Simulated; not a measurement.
# CHGaSi (triplet): B2PLYP, PBE-QIDH, RPA-PBE over a scan of the distance Ga2–Si3, cc-pVDZ, part 2 of 3

Gaussian basis; cc-pVDZ, all electrons in the functionals, frozen cores in the correlation of double hybrids and RPA. The steps go on from the part before.

## Step 10: PBE-QIDH, 1.902 Å

The input, in.yaml:

```yaml
crystal:
  periodic: [false, false, false]
  atoms:
    - {symbol: C, position_ang: [0.000000, 0.024827, 2.206349]}
    - {symbol: Ga, position_ang: [0.000000, 0.000404, 0.289386]}
    - {symbol: Si, position_ang: [0.000000, -0.064075, -1.611521]}
    - {symbol: H, position_ang: [0.000000, 1.461626, -1.405158]}
basis:
  gaussian: {orbitals: cc-pVDZ}
magnetization: {spin_polarized: true, initial_magnetization: 2}
hamiltonian: {xc: {name: PBE-QIDH}}
correlation: {electrons: outside_noble_gas}
```

On the command line:

```sh
> dft run in.yaml --threads 1 --pin off --events-out ev --progress --plain --max-ram 2393MiB
```

Log, shortened:

```text
Functional definition: PBE-QIDH
  name "PBE-QIDH"
  cite "Brémond, Sancho-García, Pérez-Jiménez & Adamo, J. Chem. Phys. 141, 031101 (2014) doi:10.1063/1.4890314"
  cite "Perdew, Burke & Ernzerhof, Phys. Rev. Lett. 77, 3865 (1996) doi:10.1103/PhysRevLett.77.3865"
[...]
685 factors; integrals over basis functions are off by at most 1.1e-3 eV
[...]
mean field -61271.88870138 eV, -2251.7003781979 hartree, gradient 7.9e-6 eV, S^2 2.916044; 4 other end points of the search recorded, 0 dependent functions left out
20 core orbitals not correlated: weight in the atoms' cores, before any rotation towards them, 0.983 or more for the frozen orbitals, at most 0.011 for the correlated occupied ones
reference -61271.88871130 eV, -2251.7003785626 hartree; 7, 5 occupied and 37, 39 virtual orbitals, 685 factors
second order -6.03421040 eV of doubles, -0.00000000 eV of singles
Total energy: -61273.90011477 eV, -2251.7742962766 hartree
```

It took 9.5 s on 1 thread of Arm Neoverse V2, shared host.

From the report: ⟨S²⟩ of the determinant 2.916 (pure triplet: 2.00). The determinant is far from a pure spin state, so its energy mixes those of several spin states (harmless only where they are near-degenerate, as at dissociation).

## Step 11: PBE-QIDH, 2.136 Å

The input, in.yaml:

```yaml
crystal:
  periodic: [false, false, false]
  atoms:
    - {symbol: C, position_ang: [0.000000, 0.026909, 2.267742]}
    - {symbol: Ga, position_ang: [0.000000, 0.002486, 0.350779]}
    - {symbol: Si, position_ang: [0.000000, -0.069925, -1.783994]}
    - {symbol: H, position_ang: [0.000000, 1.455776, -1.577631]}
basis:
  gaussian: {orbitals: cc-pVDZ}
magnetization: {spin_polarized: true, initial_magnetization: 2}
hamiltonian: {xc: {name: PBE-QIDH}}
correlation: {electrons: outside_noble_gas}
```

Same command.

Log, shortened:

```text
Functional definition: PBE-QIDH
  name "PBE-QIDH"
  cite "Brémond, Sancho-García, Pérez-Jiménez & Adamo, J. Chem. Phys. 141, 031101 (2014) doi:10.1063/1.4890314"
  cite "Perdew, Burke & Ernzerhof, Phys. Rev. Lett. 77, 3865 (1996) doi:10.1103/PhysRevLett.77.3865"
[...]
685 factors; integrals over basis functions are off by at most 1.2e-3 eV
[...]
mean field -61273.29636254 eV, -2251.7521087914 hartree, gradient 3.2e-6 eV, S^2 2.934584; 5 other end points of the search recorded, 0 dependent functions left out
20 core orbitals not correlated: weight in the atoms' cores, before any rotation towards them, 0.985 or more for the frozen orbitals, at most 0.011 for the correlated occupied ones
reference -61273.29637267 eV, -2251.7521091637 hartree; 7, 5 occupied and 37, 39 virtual orbitals, 685 factors
second order -6.07193066 eV of doubles, -0.00000000 eV of singles
Total energy: -61275.32034956 eV, -2251.8264889425 hartree
```

Wall time 19 s (1 thread of Arm Neoverse V2, shared host).

From the report: ⟨S²⟩ of the determinant 2.935 (pure triplet: 2.00). The determinant is far from a pure spin state, so its energy mixes those of several spin states (harmless only where they are near-degenerate, as at dissociation).

## Step 12: PBE-QIDH, 2.325 Å

The input, in.yaml:

```yaml
crystal:
  periodic: [false, false, false]
  atoms:
    - {symbol: C, position_ang: [0.000000, 0.028596, 2.317470]}
    - {symbol: Ga, position_ang: [0.000000, 0.004173, 0.400507]}
    - {symbol: Si, position_ang: [0.000000, -0.074664, -1.923698]}
    - {symbol: H, position_ang: [0.000000, 1.451037, -1.717335]}
basis:
  gaussian: {orbitals: cc-pVDZ}
magnetization: {spin_polarized: true, initial_magnetization: 2}
hamiltonian: {xc: {name: PBE-QIDH}}
correlation: {electrons: outside_noble_gas}
```

Launched as before.

Log, shortened:

```text
Functional definition: PBE-QIDH
  name "PBE-QIDH"
  cite "Brémond, Sancho-García, Pérez-Jiménez & Adamo, J. Chem. Phys. 141, 031101 (2014) doi:10.1063/1.4890314"
  cite "Perdew, Burke & Ernzerhof, Phys. Rev. Lett. 77, 3865 (1996) doi:10.1103/PhysRevLett.77.3865"
[...]
685 factors; integrals over basis functions are off by at most 1.2e-3 eV
[...]
mean field -61273.54450113 eV, -2251.7612277162 hartree, gradient 6.2e-6 eV, S^2 2.954222; 6 other end points of the search recorded, 0 dependent functions left out
20 core orbitals not correlated: weight in the atoms' cores, before any rotation towards them, 0.987 or more for the frozen orbitals, at most 0.011 for the correlated occupied ones
reference -61273.54451136 eV, -2251.7612280924 hartree; 7, 5 occupied and 37, 39 virtual orbitals, 685 factors
second order -6.08482160 eV of doubles, -0.00000000 eV of singles
Total energy: -61275.57278523 eV, -2251.8357657822 hartree
```

It took 23 s on 1 thread of Arm Neoverse V2, shared host.

From the report: ⟨S²⟩ of the determinant 2.954 (pure triplet: 2.00). The determinant is far from a pure spin state, so its energy mixes those of several spin states (harmless only where they are near-degenerate, as at dissociation).

## Step 13: PBE-QIDH, 2.524 Å

The input, in.yaml:

```yaml
crystal:
  periodic: [false, false, false]
  atoms:
    - {symbol: C, position_ang: [0.000000, 0.030362, 2.369538]}
    - {symbol: Ga, position_ang: [0.000000, 0.005939, 0.452575]}
    - {symbol: Si, position_ang: [0.000000, -0.079626, -2.069974]}
    - {symbol: H, position_ang: [0.000000, 1.446075, -1.863611]}
basis:
  gaussian: {orbitals: cc-pVDZ}
magnetization: {spin_polarized: true, initial_magnetization: 2}
hamiltonian: {xc: {name: PBE-QIDH}}
correlation: {electrons: outside_noble_gas}
```

Same command.

Log, shortened:

```text
Functional definition: PBE-QIDH
  name "PBE-QIDH"
  cite "Brémond, Sancho-García, Pérez-Jiménez & Adamo, J. Chem. Phys. 141, 031101 (2014) doi:10.1063/1.4890314"
  cite "Perdew, Burke & Ernzerhof, Phys. Rev. Lett. 77, 3865 (1996) doi:10.1103/PhysRevLett.77.3865"
[...]
686 factors; integrals over basis functions are off by at most 1.2e-3 eV
[...]
mean field -61273.43827617 eV, -2251.7573240211 hartree, gradient 1.6e-6 eV, S^2 2.981008; 6 other end points of the search recorded, 0 dependent functions left out
20 core orbitals not correlated: weight in the atoms' cores, before any rotation towards them, 0.987 or more for the frozen orbitals, at most 0.011 for the correlated occupied ones
reference -61273.43828647 eV, -2251.7573243998 hartree; 7, 5 occupied and 37, 39 virtual orbitals, 686 factors
second order -6.04347616 eV of doubles, -0.00000000 eV of singles
Total energy: -61275.45277853 eV, -2251.8313556173 hartree
```

Wall time 27 s (1 thread of Arm Neoverse V2, shared host).

From the report: ⟨S²⟩ of the determinant 2.981 (pure triplet: 2.00). The determinant is far from a pure spin state, so its energy mixes those of several spin states (harmless only where they are near-degenerate, as at dissociation).

## Step 14: PBE-QIDH, 2.772 Å

The input, in.yaml:

```yaml
crystal:
  periodic: [false, false, false]
  atoms:
    - {symbol: C, position_ang: [0.000000, -0.316122, 2.771335]}
    - {symbol: Ga, position_ang: [0.000000, -0.340545, 0.854372]}
    - {symbol: Si, position_ang: [0.000000, -0.434517, -1.916035]}
    - {symbol: H, position_ang: [0.000000, 1.091184, -1.709672]}
basis:
  gaussian: {orbitals: cc-pVDZ}
magnetization: {spin_polarized: true, initial_magnetization: 2}
hamiltonian: {xc: {name: PBE-QIDH}}
correlation: {electrons: outside_noble_gas}
```

Same command.

Log, shortened:

```text
Functional definition: PBE-QIDH
  name "PBE-QIDH"
  cite "Brémond, Sancho-García, Pérez-Jiménez & Adamo, J. Chem. Phys. 141, 031101 (2014) doi:10.1063/1.4890314"
  cite "Perdew, Burke & Ernzerhof, Phys. Rev. Lett. 77, 3865 (1996) doi:10.1103/PhysRevLett.77.3865"
[...]
686 factors; integrals over basis functions are off by at most 1.3e-3 eV
[...]
mean field -61273.14798210 eV, -2251.7466559107 hartree, gradient 7.5e-6 eV, S^2 3.010279; 8 other end points of the search recorded, 0 dependent functions left out
20 core orbitals not correlated: weight in the atoms' cores, before any rotation towards them, 0.987 or more for the frozen orbitals, at most 0.011 for the correlated occupied ones
reference -61273.14799246 eV, -2251.7466562916 hartree; 7, 5 occupied and 37, 39 virtual orbitals, 686 factors
second order -5.89910312 eV of doubles, -0.00000000 eV of singles
Total energy: -61275.11436017 eV, -2251.8189189719 hartree
```

It took 30 s on 1 thread of Arm Neoverse V2, shared host.

From the report: ⟨S²⟩ of the determinant 3.010 (pure triplet: 2.00). The determinant is far from a pure spin state, so its energy mixes those of several spin states (harmless only where they are near-degenerate, as at dissociation).

## Step 15: PBE-QIDH, 3.264 Å

The input, in.yaml:

```yaml
crystal:
  periodic: [false, false, false]
  atoms:
    - {symbol: C, position_ang: [0.000000, -0.307782, 3.017193]}
    - {symbol: Ga, position_ang: [0.000000, -0.332205, 1.100230]}
    - {symbol: Si, position_ang: [0.000000, -0.442857, -2.161893]}
    - {symbol: H, position_ang: [0.000000, 1.082844, -1.955530]}
basis:
  gaussian: {orbitals: cc-pVDZ}
magnetization: {spin_polarized: true, initial_magnetization: 2}
hamiltonian: {xc: {name: PBE-QIDH}}
correlation: {electrons: outside_noble_gas}
```

Launched as before.

Log, shortened:

```text
Functional definition: PBE-QIDH
  name "PBE-QIDH"
  cite "Brémond, Sancho-García, Pérez-Jiménez & Adamo, J. Chem. Phys. 141, 031101 (2014) doi:10.1063/1.4890314"
  cite "Perdew, Burke & Ernzerhof, Phys. Rev. Lett. 77, 3865 (1996) doi:10.1103/PhysRevLett.77.3865"
[...]
686 factors; integrals over basis functions are off by at most 1.3e-3 eV
[...]
mean field -61272.68157988 eV, -2251.7295159452 hartree, gradient 1.6e-6 eV, S^2 3.024312; 7 other end points of the search recorded, 0 dependent functions left out
20 core orbitals not correlated: weight in the atoms' cores, before any rotation towards them, 0.987 or more for the frozen orbitals, at most 0.011 for the correlated occupied ones
reference -61272.68159081 eV, -2251.7295163472 hartree; 7, 5 occupied and 37, 39 virtual orbitals, 686 factors
second order -5.64252789 eV of doubles, -0.00000000 eV of singles
Total energy: -61274.56243344 eV, -2251.7986360389 hartree
```

Wall time 21 s (1 thread of Arm Neoverse V2, shared host).

From the report: ⟨S²⟩ of the determinant 3.024 (pure triplet: 2.00). The determinant is far from a pure spin state, so its energy mixes those of several spin states (harmless only where they are near-degenerate, as at dissociation).

## Step 16: PBE-QIDH, 3.680 Å

The input, in.yaml:

```yaml
crystal:
  periodic: [false, false, false]
  atoms:
    - {symbol: C, position_ang: [0.000000, -0.300731, 3.225074]}
    - {symbol: Ga, position_ang: [0.000000, -0.325154, 1.308111]}
    - {symbol: Si, position_ang: [0.000000, -0.449908, -2.369774]}
    - {symbol: H, position_ang: [0.000000, 1.075793, -2.163411]}
basis:
  gaussian: {orbitals: cc-pVDZ}
magnetization: {spin_polarized: true, initial_magnetization: 2}
hamiltonian: {xc: {name: PBE-QIDH}}
correlation: {electrons: outside_noble_gas}
```

Same command.

Log, shortened:

```text
Functional definition: PBE-QIDH
  name "PBE-QIDH"
  cite "Brémond, Sancho-García, Pérez-Jiménez & Adamo, J. Chem. Phys. 141, 031101 (2014) doi:10.1063/1.4890314"
  cite "Perdew, Burke & Ernzerhof, Phys. Rev. Lett. 77, 3865 (1996) doi:10.1103/PhysRevLett.77.3865"
[...]
686 factors; integrals over basis functions are off by at most 1.3e-3 eV
[...]
mean field -61272.47935691 eV, -2251.7220843883 hartree, gradient 2.4e-6 eV, S^2 3.020741; 6 other end points of the search recorded, 0 dependent functions left out
20 core orbitals not correlated: weight in the atoms' cores, before any rotation towards them, 0.987 or more for the frozen orbitals, at most 0.011 for the correlated occupied ones
reference -61272.47936839 eV, -2251.7220848100 hartree; 7, 5 occupied and 37, 39 virtual orbitals, 686 factors
second order -5.55356561 eV of doubles, -0.00000000 eV of singles
Total energy: -61274.33055692 eV, -2251.7901147340 hartree
```

Run time: 14 s. Hardware: 1 thread of Arm Neoverse V2, shared host.

From the report: ⟨S²⟩ of the determinant 3.021 (pure triplet: 2.00). The determinant is far from a pure spin state, so its energy mixes those of several spin states (harmless only where they are near-degenerate, as at dissociation).

## Step 17: PBE-QIDH, 4.374 Å

The input, in.yaml:

```yaml
crystal:
  periodic: [false, false, false]
  atoms:
    - {symbol: C, position_ang: [0.000000, -0.288968, 3.571874]}
    - {symbol: Ga, position_ang: [0.000000, -0.313391, 1.654911]}
    - {symbol: Si, position_ang: [0.000000, -0.461671, -2.716574]}
    - {symbol: H, position_ang: [0.000000, 1.064030, -2.510211]}
basis:
  gaussian: {orbitals: cc-pVDZ}
magnetization: {spin_polarized: true, initial_magnetization: 2}
hamiltonian: {xc: {name: PBE-QIDH}}
correlation: {electrons: outside_noble_gas}
```

Launched as before.

Log, shortened:

```text
Functional definition: PBE-QIDH
  name "PBE-QIDH"
  cite "Brémond, Sancho-García, Pérez-Jiménez & Adamo, J. Chem. Phys. 141, 031101 (2014) doi:10.1063/1.4890314"
  cite "Perdew, Burke & Ernzerhof, Phys. Rev. Lett. 77, 3865 (1996) doi:10.1103/PhysRevLett.77.3865"
[...]
686 factors; integrals over basis functions are off by at most 1.3e-3 eV
[...]
mean field -61272.34631177 eV, -2251.7171950696 hartree, gradient 4.6e-6 eV, S^2 3.017431; 7 other end points of the search recorded, 0 dependent functions left out
20 core orbitals not correlated: weight in the atoms' cores, before any rotation towards them, 0.986 or more for the frozen orbitals, at most 0.012 for the correlated occupied ones
reference -61272.34632392 eV, -2251.7171955159 hartree; 7, 5 occupied and 37, 39 virtual orbitals, 686 factors
second order -5.50402205 eV of doubles, -0.00000000 eV of singles
Total energy: -61274.18099793 eV, -2251.7846185424 hartree
```

Run time: 39 s. Hardware: 1 thread of Arm Neoverse V2, shared host.

From the report: ⟨S²⟩ of the determinant 3.017 (pure triplet: 2.00). The determinant is far from a pure spin state, so its energy mixes those of several spin states (harmless only where they are near-degenerate, as at dissociation).

From 3.680 Å: +0.150 eV.

## Step 18: RPA-PBE, 1.902 Å

The input, in.yaml:

```yaml
crystal:
  periodic: [false, false, false]
  atoms:
    - {symbol: C, position_ang: [0.000000, 0.024827, 2.206349]}
    - {symbol: Ga, position_ang: [0.000000, 0.000404, 0.289386]}
    - {symbol: Si, position_ang: [0.000000, -0.064075, -1.611521]}
    - {symbol: H, position_ang: [0.000000, 1.461626, -1.405158]}
basis:
  gaussian: {orbitals: cc-pVDZ}
magnetization: {spin_polarized: true, initial_magnetization: 2}
hamiltonian: {xc: {name: PBE}}
correlation: {method: rpa, electrons: outside_noble_gas}
```

The command is unchanged.

Log, shortened:

```text
Functional definition: PBE
  name "PBE"
  cite "Perdew, Burke & Ernzerhof, Phys. Rev. Lett. 77, 3865 (1996) doi:10.1103/PhysRevLett.77.3865"
  parent pbe
[...]
685 factors; integrals over basis functions are off by at most 1.1e-3 eV
[...]
mean field -61286.34277662 eV, -2252.2315556657 hartree, gradient 2.0e-6 eV, S^2 2.543484; 13 other end points of the search recorded, 0 dependent functions left out
20 core orbitals not correlated: weight in the atoms' cores, before any rotation towards them, 0.964 or more for the frozen orbitals, at most 0.024 for the correlated occupied ones
reference -61232.95617026 eV, -2250.2696340685 hartree; 7, 5 occupied and 37, 39 virtual orbitals, 685 factors
Total energy: -61244.60734125 eV, -2250.6978067051 hartree
```

Run time: 24 s. Hardware: 1 thread of Arm Neoverse V2, shared host.

From the report: ⟨S²⟩ of the determinant 2.543 (pure triplet: 2.00). The determinant is far from a pure spin state, so its energy mixes those of several spin states (harmless only where they are near-degenerate, as at dissociation).

(Continued in part 3 of 3.)
